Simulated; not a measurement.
# H₂ on a Ti(100) slab cut from the P6_3/mmc phase: a line through a two-coordinate scan

One line of a two-coordinate grid on H₂ on a Ti(100) slab cut from the P6_3/mmc phase (12 atoms of substrate and one adsorbate in a 2 × 1 cell): distance H13-H14 is varied, at height of the H2 axis above the plane of Ti11 = 1.73 Å.

Program: an electronic-structure code. Level of theory: DFT PBE, scalar-relativistic, plane waves, PAW. These are calculated values, not measurements.

8 further runs of the same task are left out: 8 set aside as unsound or not needed.

## Step 1: The structure to begin with

The structure is orthorhombic, space group Pmm2 (No. 25). The conventional cell has a = 4.650 Å, b = 5.876 Å, c = 23.784 Å, α = 90.00°, β = 90.00°, γ = 90.00°. Ti (site symmetry m) is surrounded by 8 Ti at 2.88 to 2.94 Å. Ti (site symmetry mm2) is surrounded by 10 Ti at 2.88 to 2.94 Å. Around Ti (site symmetry mm2) lie 12 Ti at 2.85 to 2.94 Å. Ti (site symmetry m) has 12 Ti at 2.83 to 2.94 Å as nearest neighbours. Ti (site symmetry m) is surrounded by 10 Ti at 2.83 to 2.94 Å. Ti (site symmetry mm2) has 2 H at 1.76 Å as nearest neighbours. Only part of the 10 independent sites is listed.

As a file:

```
Ti H
1.0
     5.87633    0.00000    0.00000
     0.00000    4.65047    0.00000
     0.00000    0.00000   23.78422
Ti H
12 2
Direct
  0.00000 0.75000 0.16818
  0.50000 0.75000 0.16818
  0.25000 0.25000 0.20384
  0.75000 0.25000 0.20384
  0.25000 0.75000 0.27516
  0.75000 0.75000 0.27516
  0.00000 0.25000 0.30975
  0.50000 0.25000 0.30975
  0.00000 0.75000 0.37770
  0.50000 0.75000 0.37770
  0.25000 0.25000 0.41137
  0.75000 0.25000 0.41137
  0.19469 0.25000 0.48411
  0.30531 0.25000 0.48411
```

This is the geometry of the first run shown, built on a cell relaxed beforehand with the same method.

## Step 2: The scan

Atoms count from 1 in the order of the input.

H2 lies flat over one site of a rigid substrate while its bond length and height are varied.

The axes are (1) distance H13-H14: 8 values from 0.650 to 2.650 Å; (2) height of the H2 axis above the plane of Ti11: 9 values from 0.45 to 3.60 Å.

Nothing else is relaxed. Points are written as (first, second).

## Step 3: Grid point (0.650 Å, 1.73 Å)

The cell repeats along c, and a dipole correction in the vacuum removes the field between the copies.

File input.yaml:

```yaml
crystal:
  lattice:
    - [5.8763264169, 0.0, 0.0]
    - [0.0, 4.650465418, 0.0]
    - [0.0, 0.0, 23.7842241737]
  atoms:
    - { symbol: Ti, position: [0.0, 0.75, 0.1681787041] }
    - { symbol: Ti, position: [0.5, 0.75, 0.1681787041] }
    - { symbol: Ti, position: [0.25, 0.25, 0.2038399329] }
    - { symbol: Ti, position: [0.75, 0.25, 0.2038399329] }
    - { symbol: Ti, position: [0.25, 0.75, 0.2751623905] }
    - { symbol: Ti, position: [0.75, 0.75, 0.2751623905] }
    - { symbol: Ti, position: [0.0, 0.25, 0.3097469736] }
    - { symbol: Ti, position: [0.5, 0.25, 0.3097469736] }
    - { symbol: Ti, position: [0.0, 0.75, 0.3777037247] }
    - { symbol: Ti, position: [0.5, 0.75, 0.3777037247] }
    - { symbol: Ti, position: [0.25, 0.25, 0.4113745356] }
    - { symbol: Ti, position: [0.75, 0.25, 0.4113745356] }
    - { symbol: H, position: [0.1946933378, 0.25, 0.4841118251] }
    - { symbol: H, position: [0.3053066622, 0.25, 0.4841118251] }
basis:
  ecutwfc: 420
kpoints:
  mp_grid: { grid: [5, 6, 1] }
hamiltonian:
  xc: pbe
  pseudopotentials: { kind: paw, paw: { folder: soft_1 } }
scf:
  occupations: { method: gaussian, width: 0.1 }
output:
  forces: true
  eigenvalues: true
efield:
  axis: 3
  dipole_correction: true
  ramp_width: 0.04
```

Started as:

```console
$ dft run input.yaml --threads 4 --pin off --max-ram 12288MiB --backend cpu --events-out ev --progress --plain --runs-dir out
```

Log (excerpt; [...] marks lines left out):

```text
Warning: RAYON_NUM_THREADS=4 ignored (pool sized by the plan → 4); use --threads N
[...]
Pseudopotentials: kind: paw
Pseudopotential: Ti, paw, valence charge 12, recommended cutoff 420 eV (normal), <dir>
Pseudopotential: H, paw, valence charge 1, recommended cutoff 420 eV (normal), <dir>
Functional definition: PBE
[...]
Crystal: 14 atoms, lattice volume = 649.967 Å³
Basis set: ecut = 420 eV, 12723 PW (Γ), exchange–correlation on 80×64×320 points (8 copies of the dense FFT grid, shifted against one another)
Bands: 88, of which v1, the nominal top of the filled ones, is band 73 counted from 1 (72 counted from 0)
Symmetry: 4 space group operations
Space group: Pmm2 (ITA 25), of the structure as read, at distance tolerance 8.7e-5 Å
[...]
Fermi energy:    1.872187 eV
Dipole field:    D = 0.001126 V/Å  (p = 0.004045 e·Å, saw-weighted, corrected)
Work function:   Φ+ = 3.7210 eV   Φ− = 3.7477 eV
Levels:          The Fermi level and band energies are counted from a zero that moves with the ramp; work functions are not
[...]
--- Forces (eV/Å), atoms counted from 1 ---
  atom   1  Ti    -0.00748643     0.00000000     0.30687775
  atom   2  Ti     0.00748643     0.00000000     0.30687775
  atom   3  Ti     0.00000000     0.00000000     0.11123412
  atom   4  Ti     0.00000000     0.00000000     0.13001426
  atom   5  Ti     0.00000000     0.00000000    -0.38595955
  atom   6  Ti     0.00000000     0.00000000    -0.40179705
  atom   7  Ti    -0.09099815     0.00000000    -0.24140017
  atom   8  Ti     0.09099815     0.00000000    -0.24140017
[...]
--- Band table (eV; the first three rows and the last of 12) ---
[...]
```

It took 58 s on 4 threads of Arm Neoverse N1, shared host; peak memory 1.5 GiB.

Read from this run: work function 3.72 eV (top face), 3.75 eV (bottom face).

## Step 4: Grid point (0.750 Å, 1.73 Å)

input.yaml, as its differences from that of step 3:

```diff
@@ -18,4 +18,4 @@
     - { symbol: Ti, position: [0.75, 0.25, 0.4113745356] }
-    - { symbol: H, position: [0.1946933378, 0.25, 0.4841118251] }
-    - { symbol: H, position: [0.3053066622, 0.25, 0.4841118251] }
+    - { symbol: H, position: [0.1861846206, 0.25, 0.4841118251] }
+    - { symbol: H, position: [0.3138153794, 0.25, 0.4841118251] }
 basis:
```

Started as:

```console
$ dft run input.yaml --threads 4 --pin off --max-ram 12288MiB --backend cpu --events-out ev --progress --plain --runs-dir out
```

Log (excerpt; [...] marks lines left out):

```text
[...]
SCF converged after 14 iterations
Free energy (F): -30021.065305 eV
[...]
E sigma→0 (E₀):  -30021.017119 eV
Entropy (-TS):   -0.096373 eV (-6.884 meV/atom)
Fermi energy:    1.816414 eV
Dipole field:    D = -0.005431 V/Å  (p = -0.019508 e·Å, saw-weighted, corrected)
Work function:   Φ+ = 3.8759 eV   Φ− = 3.7467 eV
[...]
  atom   2  Ti     0.00800696     0.00000000     0.30153920
  atom   3  Ti     0.00000000     0.00000000     0.11314185
  atom   4  Ti     0.00000000     0.00000000     0.13111740
  atom   5  Ti     0.00000000     0.00000000    -0.38374883
  atom   6  Ti     0.00000000     0.00000000    -0.40632850
  atom   7  Ti    -0.08795823     0.00000000    -0.23328283
  atom   8  Ti     0.08795823     0.00000000    -0.23328283
[...]
--- Band table (eV; the first three rows and the last of 12) ---
[...]
```

It took 56 s on 4 threads of Arm Neoverse N1, shared host; peak memory 1.5 GiB.

Read from this run: work function 3.88 eV (top face), 3.75 eV (bottom face); dipole along +c -0.020 e·Å per cell.

## Step 5: Grid point (0.919 Å, 1.73 Å)

input.yaml, as its differences from that of step 4:

```diff
@@ -18,4 +18,4 @@
     - { symbol: Ti, position: [0.75, 0.25, 0.4113745356] }
-    - { symbol: H, position: [0.1861846206, 0.25, 0.4841118251] }
-    - { symbol: H, position: [0.3138153794, 0.25, 0.4841118251] }
+    - { symbol: H, position: [0.1718048884, 0.25, 0.4841118251] }
+    - { symbol: H, position: [0.3281951116, 0.25, 0.4841118251] }
 basis:
```

Started as:

```console
$ dft run input.yaml --threads 4 --pin off --max-ram 12288MiB --backend cpu --events-out ev --progress --plain --runs-dir out
```

Log:

```text
Warning: RAYON_NUM_THREADS=4 ignored (pool sized by the plan → 4); use --threads N
Engine: dft, aarch64-unknown-linux-gnu
[... 4 set-up lines as earlier in the session ...]
  parameter kappa = 0.804
  parameter beta = 0.06672455060314922
  exchange = pbe_x(kappa = kappa, mu = beta*pi^2/3)
  correlation = pbe_c(beta = beta)
Crystal: 14 atoms, lattice volume = 649.967 Å³
Basis set: ecut = 420 eV, 12723 PW (Γ), exchange–correlation on 80×64×320 points (8 copies of the dense FFT grid, shifted against one another)
Bands: 88, of which v1, the nominal top of the filled ones, is band 73 counted from 1 (72 counted from 0)
[... 2 set-up lines as earlier in the session ...]
k-points: 12 of 30
Non-local potential: Ti, projectors of the file, l = 0: 3, l = 1: 2, l = 2: 3, l = 3: 1
Non-local potential: H, projectors of the file, l = 0: 2, l = 1: 1
PAW form: soft (Blöchl's): semilocal exchange-correlation on the pseudo side does not see the compensation charge
PAW one-centre angular grid: Ti, 590 points (default); XC on 64 Gauss nodes
PAW one-centre angular grid: H, 110 points (default); XC on 64 Gauss nodes
Initial density: superposition of atomic densities (neutral atoms: chi_scale 0, normalization atom)
Initial wavefunctions: pseudopotential atomic-orbital guess
Functional: x = pbe(κ = 0.804, μ = 0.2195149727645171), c = pbe(β = 0.06672455060314922)
SCF iter   1: F=—  HF=-30031.263213 eV  |F-HF|=—  |Δ(HF+E_count)|=         —  Δρ=4.83e-2  dr2=1.37e2  ethr=3.10e-3  p=0.000 e·Å  D=3.14e-7 V/Å  ΔV_dip=-0.00 eV  dr2_dipole=4.07e0  V_vac-E_F(+/−)=7.99/7.99 eV  ⟨swp⟩=9.8  Hψ=5066  notcnv=0
efield: sawtooth ramp at fractional position 0.8061 (placed from the atoms, in the widest stretch of the axis that holds none; the zero of the levels goes with the place), width 0.0400; the density the first Hamiltonian is built on has a dipole p = 0.000 e·Å; the dipole correction subtracts the counter field D = 3.14e-7 V/Å, which shifts the + side's vacuum level by -0.00 eV against the − side's; the planar-averaged density in the ramp window peaks in size at 5.0e-7 e/Å³
preconditioner: auto → LDOS  [metal: Δε(μ)=0.045 eV  Ē_g=2.726 eV  σ=0.100 eV  W_gap=0.25  n_scr=104 (ndim 8)  ℏωp=10.3 eV  f_vac=0.568  D(μ)=16.56/eV (n_scr^D=110)  β→1.0]
SCF iter   2: F=—  HF=-30029.504781 eV  |F-HF|=—  |Δ(HF+E_count)|=    1.76e0  Δρ=6.48e-2  dr2=2.73e2  ethr=3.10e-3  p=-0.582 e·Å  D=-1.62e-1 V/Å  ΔV_dip=3.85 eV  dr2_dipole=6.86e1  V_vac-E_F(+/−)=4.23/0.38 eV  ⟨swp⟩=10.9  Hψ=5972  notcnv=0  defer=34  recentre
SCF iter   3: F=—  HF=-30022.354430 eV  |F-HF|=—  |Δ(HF+E_count)|=    7.15e0  Δρ=1.95e-2  dr2=1.86e1  ethr=3.10e-3  p=-0.014 e·Å  D=-4.02e-3 V/Å  ΔV_dip=0.10 eV  dr2_dipole=2.31e0  V_vac-E_F(+/−)=5.77/5.67 eV  ⟨swp⟩=8.9  Hψ=4084  notcnv=0  defer=44
SCF iter   4: F=—  HF=-30021.219355 eV  |F-HF|=—  |Δ(HF+E_count)|=    1.14e0  Δρ=5.62e-3  dr2=7.21e-1  ethr=3.10e-3  p=-0.030 e·Å  D=-8.46e-3 V/Å  ΔV_dip=0.20 eV  dr2_dipole=1.31e-1  V_vac-E_F(+/−)=4.56/4.36 eV  ⟨swp⟩=6.2  Hψ=2255  notcnv=0  defer=29
SCF iter   5: F=—  HF=-30021.195157 eV  |F-HF|=—  |Δ(HF+E_count)|=   2.42e-2  Δρ=2.70e-3  dr2=1.18e-1  ethr=4.94e-4  p=-0.052 e·Å  D=-1.46e-2 V/Å  ΔV_dip=0.35 eV  dr2_dipole=1.34e-2  V_vac-E_F(+/−)=4.28/3.93 eV  ⟨swp⟩=4.6  Hψ=1783  notcnv=0  defer=29
SCF iter   6: F=—  HF=-30021.197949 eV  |F-HF|=—  |Δ(HF+E_count)|=   2.79e-3  Δρ=1.73e-3  dr2=9.53e-2  ethr=8.07e-5  p=-0.061 e·Å  D=-1.70e-2 V/Å  ΔV_dip=0.40 eV  dr2_dipole=2.20e-2  V_vac-E_F(+/−)=4.21/3.81 eV  ⟨swp⟩=2.4  Hψ=1570  notcnv=0  defer=27
SCF iter   7: F=—  HF=-30021.196362 eV  |F-HF|=—  |Δ(HF+E_count)|=   1.59e-3  Δρ=6.25e-4  dr2=1.05e-2  ethr=6.53e-5  p=-0.061 e·Å  D=-1.70e-2 V/Å  ΔV_dip=0.40 eV  dr2_dipole=2.34e-3  V_vac-E_F(+/−)=4.19/3.78 eV  ⟨swp⟩=1.9  Hψ=1200  notcnv=0  defer=26
SCF iter   8: F=—  HF=-30021.196921 eV  |F-HF|=—  |Δ(HF+E_count)|=   5.59e-4  Δρ=1.94e-4  dr2=3.56e-4  ethr=7.21e-6  p=-0.061 e·Å  D=-1.71e-2 V/Å  ΔV_dip=0.41 eV  dr2_dipole=2.67e-5  V_vac-E_F(+/−)=4.18/3.78 eV  ⟨swp⟩=2.8  Hψ=1495  notcnv=0  defer=26
SCF iter   9: F=—  HF=-30021.197115 eV  |F-HF|=—  |Δ(HF+E_count)|=   1.94e-4  Δρ=1.08e-4  dr2=2.08e-4  ethr=2.44e-7  p=-0.063 e·Å  D=-1.75e-2 V/Å  ΔV_dip=0.42 eV  dr2_dipole=5.45e-5  V_vac-E_F(+/−)=4.18/3.77 eV  ⟨swp⟩=4.0  Hψ=2113  notcnv=0  defer=26
SCF iter  10: F=—  HF=-30021.197137 eV  |F-HF|=—  |Δ(HF+E_count)|=   2.14e-5  Δρ=3.93e-5  dr2=1.38e-5  ethr=1.43e-7  p=-0.064 e·Å  D=-1.79e-2 V/Å  ΔV_dip=0.43 eV  dr2_dipole=2.63e-10  V_vac-E_F(+/−)=4.18/3.75 eV  ⟨swp⟩=2.0  Hψ=1306  notcnv=0  defer=26
SCF iter  11: F=—  HF=-30021.197757 eV  |F-HF|=—  |Δ(HF+E_count)|=   6.20e-4  Δρ=1.60e-5  dr2=2.09e-6  ethr=9.45e-9  p=-0.065 e·Å  D=-1.81e-2 V/Å  ΔV_dip=0.43 eV  dr2_dipole=2.15e-8  V_vac-E_F(+/−)=4.18/3.75 eV  ⟨swp⟩=2.4  Hψ=1410  notcnv=0  defer=27
SCF iter  12: F=—  HF=-30021.197759 eV  |F-HF|=—  |Δ(HF+E_count)|=   1.65e-6  Δρ=6.88e-6  dr2=4.78e-7  ethr=1.43e-9  p=-0.065 e·Å  D=-1.82e-2 V/Å  ΔV_dip=0.43 eV  dr2_dipole=5.61e-9  V_vac-E_F(+/−)=4.18/3.75 eV  ⟨swp⟩=2.5  Hψ=1439  notcnv=0  defer=27
SCF iter  13: F=-30021.197759 eV  HF=-30021.197759 eV  |F-HF|=6.67e-8  |Δ(HF+E_count)|=   2.16e-7  Δρ=2.09e-6  dr2=3.16e-8  ethr=6.85e-11  p=-0.065 e·Å  D=-1.82e-2 V/Å  ΔV_dip=0.43 eV  dr2_dipole=8.68e-11  V_vac-E_F(+/−)=4.18/3.75 eV  ⟨swp⟩=19.9  Hψ=5908  notcnv=0
SCF 1 converged in 13 iterations: F = -30021.197759 eV  dr2 = 3.16e-8
SCF converged after 13 iterations
Free energy (F): -30021.197759 eV
Harris-Foulkes:  -30021.197759 eV  (|F-HF|=6.67e-8)
Internal energy: -30021.102067 eV  (E = F + TS)
E sigma→0 (E₀):  -30021.149913 eV
Entropy (-TS):   -0.095692 eV (-6.835 meV/atom)
Fermi energy:    1.707578 eV
Dipole field:    D = -0.018206 V/Å  (p = -0.065395 e·Å, saw-weighted, corrected)
Work function:   Φ+ = 4.1795 eV   Φ− = 3.7464 eV
Levels:          The Fermi level and band energies are counted from a zero that moves with the ramp; work functions are not
--- Per-component energies (eV) ---
  E_band       = -3579.381281
  E_kinetic    = 3395.887169
  E_local      = -142709.793291  (includes V_loc(G=0)·N_el)
  E_nonlocal   = 730.455401
  E_hartree    = 69427.914362
  E_xc         = -1404.317734
  E_vxc        = -1758.353918  (∫ρ·V_xc dr)
  E_paw        = -12508.967494  (= ΣΔE_a)
  E_vpaw       = -2091.367672  (= ΣTr[D̂ρ^β])
  E_aug_tail   = -0.002927  (compensation charges beyond the density's cutoff)
  E_efield     = 0.000595  (sawtooth field / dipole correction)
  E_vefield    = -2.053414  (∫n·V_field dr)
  E_ewald      = 53047.721852
  E_smearing   = -0.095692  (= −TS)
  E_closure    = 0.000000  (closes the sum)
  Σ components = -30021.197759   (vs F -30021.197759, Δ=0.00e0)
--- Forces (eV/Å), atoms counted from 1 ---
  atom   1  Ti    -0.00815505     0.00000000     0.29310207
  atom   2  Ti     0.00815505     0.00000000     0.29310207
  atom   3  Ti     0.00000000     0.00000000     0.11606970
  atom   4  Ti     0.00000000     0.00000000     0.13138318
  atom   5  Ti     0.00000000     0.00000000    -0.37664320
  atom   6  Ti     0.00000000     0.00000000    -0.41588979
  atom   7  Ti    -0.08524099     0.00000000    -0.21124954
  atom   8  Ti     0.08524099     0.00000000    -0.21124954
  atom   9  Ti    -0.09858460     0.00000000    -0.06434770
  atom  10  Ti     0.09858460     0.00000000    -0.06434770
  atom  11  Ti     0.00000000     0.00000000    -1.26305350
  atom  12  Ti     0.00000000     0.00000000     0.68721069
  atom  13  H      0.22441152     0.00000000     0.54293589
  atom  14  H     -0.22441152     0.00000000     0.54293589
  max |Σ_I F_I| component: 4.15e-5 eV/Å
--- Band table (eV; the first three rows and the last of 12) ---
  k-point 0: bands = ["-55.3030", "-55.2578", "-55.2264", "-55.0920", "-55.0294", "-55.0226", "-54.9841", "-54.9749", "-54.9737", "-54.9509", "-54.9188", "-54.7549", "-31.7675", "-31.7462", "-31.7429", "-31.7251", "-31.6280", "-31.6207", "-31.5214", "-31.5070", "-31.4926", "-31.4887", "-31.4700", "-31.4435", "-31.4348", "-31.4291", "-31.4091", "-31.3815", "-31.3368", "-31.3148", "-31.2714", "-31.2652", "-31.2513", "-31.2039", "-31.1925", "-31.1917", "-31.1709", "-31.1364", "-31.1326", "-31.0993", "-31.0958", "-31.0906", "-31.0755", "-31.0719", "-31.0155", "-31.0003", "-30.9652", "-30.8587", "-5.7297", "-3.9156", "-2.5099", "-1.1406", "-0.6059", "-0.6025", "-0.5940", "-0.3006", "-0.1754", "-0.1675", "-0.1356", "-0.0763", "0.0940", "0.0944", "0.5234", "0.5664", "0.7038", "0.8145", "0.9194", "1.0619", "1.0649", "1.1494", "1.4411", "1.5175", "1.8324", "2.0308", "2.0379", "2.1480", "2.2188", "2.2411", "2.2527", "2.3149", "2.4102", "2.4389", "2.6227", "2.6359", "2.6564", "2.6958", "2.7391", "2.7973"]
  k-point 1: bands = ["-55.3009", "-55.2578", "-55.2249", "-55.0862", "-55.0265", "-55.0253", "-54.9869", "-54.9749", "-54.9714", "-54.9557", "-54.9224", "-54.7560", "-31.7811", "-31.7521", "-31.7421", "-31.6809", "-31.6497", "-31.6056", "-31.5781", "-31.5553", "-31.5443", "-31.4912", "-31.4721", "-31.4690", "-31.4080", "-31.4027", "-31.3809", "-31.3378", "-31.3089", "-31.3064", "-31.2861", "-31.2464", "-31.2212", "-31.2004", "-31.1839", "-31.1745", "-31.1692", "-31.1426", "-31.1375", "-31.1084", "-31.1080", "-31.0801", "-31.0749", "-31.0735", "-31.0241", "-30.9996", "-30.9920", "-30.8599", "-5.7072", "-3.6976", "-2.3310", "-1.1150", "-0.7069", "-0.7020", "-0.6920", "-0.2700", "-0.2507", "-0.2500", "-0.0585", "0.0863", "0.1268", "0.3812", "0.5056", "0.5474", "0.8582", "0.9009", "0.9103", "1.0223", "1.0489", "1.0765", "1.3537", "1.4840", "1.7650", "1.9307", "2.0826", "2.1709", "2.2603", "2.3094", "2.3752", "2.4117", "2.4399", "2.4978", "2.5407", "2.5411", "2.6282", "2.6777", "2.6855", "2.7515"]
  k-point 2: bands = ["-55.2968", "-55.2578", "-55.2218", "-55.0705", "-55.0340", "-55.0183", "-54.9947", "-54.9788", "-54.9648", "-54.9618", "-54.9319", "-54.7583", "-31.7950", "-31.7606", "-31.7377", "-31.6879", "-31.6422", "-31.5945", "-31.5870", "-31.5863", "-31.5659", "-31.5533", "-31.5317", "-31.4628", "-31.4480", "-31.3519", "-31.3339", "-31.2892", "-31.2855", "-31.2539", "-31.2292", "-31.2285", "-31.2098", "-31.1954", "-31.1854", "-31.1718", "-31.1601", "-31.1481", "-31.1332", "-31.1250", "-31.1121", "-31.0989", "-31.0752", "-31.0698", "-31.0448", "-31.0332", "-30.9997", "-30.8616", "-5.6636", "-3.0743", "-1.8328", "-1.2409", "-1.0016", "-0.7563", "-0.7352", "-0.4207", "-0.3545", "-0.3440", "-0.1990", "0.1352", "0.1767", "0.6097", "0.6800", "0.7309", "0.7823", "0.8764", "0.9629", "0.9849", "1.2977", "1.3127", "1.4041", "1.7356", "1.7934", "1.8396", "1.9655", "2.0077", "2.1787", "2.2549", "2.2646", "2.3517", "2.3727", "2.4021", "2.4825", "2.6374", "2.6529", "2.6581", "2.7556", "2.8056"]
  k-point 11: bands = ["-55.2819", "-55.2705", "-55.2194", "-55.0402", "-55.0320", "-55.0241", "-55.0180", "-54.9723", "-54.9628", "-54.9587", "-54.9502", "-54.7599", "-31.7723", "-31.7506", "-31.7501", "-31.6043", "-31.5972", "-31.5761", "-31.5663", "-31.5402", "-31.5392", "-31.5208", "-31.4997", "-31.4874", "-31.4468", "-31.3824", "-31.3542", "-31.3390", "-31.3004", "-31.2792", "-31.2733", "-31.2487", "-31.2156", "-31.2071", "-31.1834", "-31.1705", "-31.1561", "-31.1470", "-31.1303", "-31.1268", "-31.1171", "-31.1080", "-31.0936", "-31.0801", "-31.0720", "-31.0439", "-31.0026", "-30.8853", "-5.6187", "-1.6047", "-1.5649", "-1.1203", "-1.0932", "-0.7244", "-0.6804", "-0.4683", "-0.4369", "0.0717", "0.1521", "0.4727", "0.5208", "0.8937", "0.9063", "0.9232", "0.9460", "1.0302", "1.0483", "1.2702", "1.3344", "1.3506", "1.3685", "1.4451", "1.5039", "1.6352", "1.6414", "1.7155", "1.7805", "1.7904", "1.8057", "1.8758", "1.9710", "1.9876", "2.0440", "2.1607", "2.3580", "2.4176", "2.4235", "2.5756"]
```

It took 54 s on 4 threads of Arm Neoverse N1, shared host; peak memory 1.5 GiB.

Read from this run: work function 4.18 eV (top face), 3.75 eV (bottom face); dipole along +c -0.065 e·Å per cell.

(Part 1 of 4 ends here.)
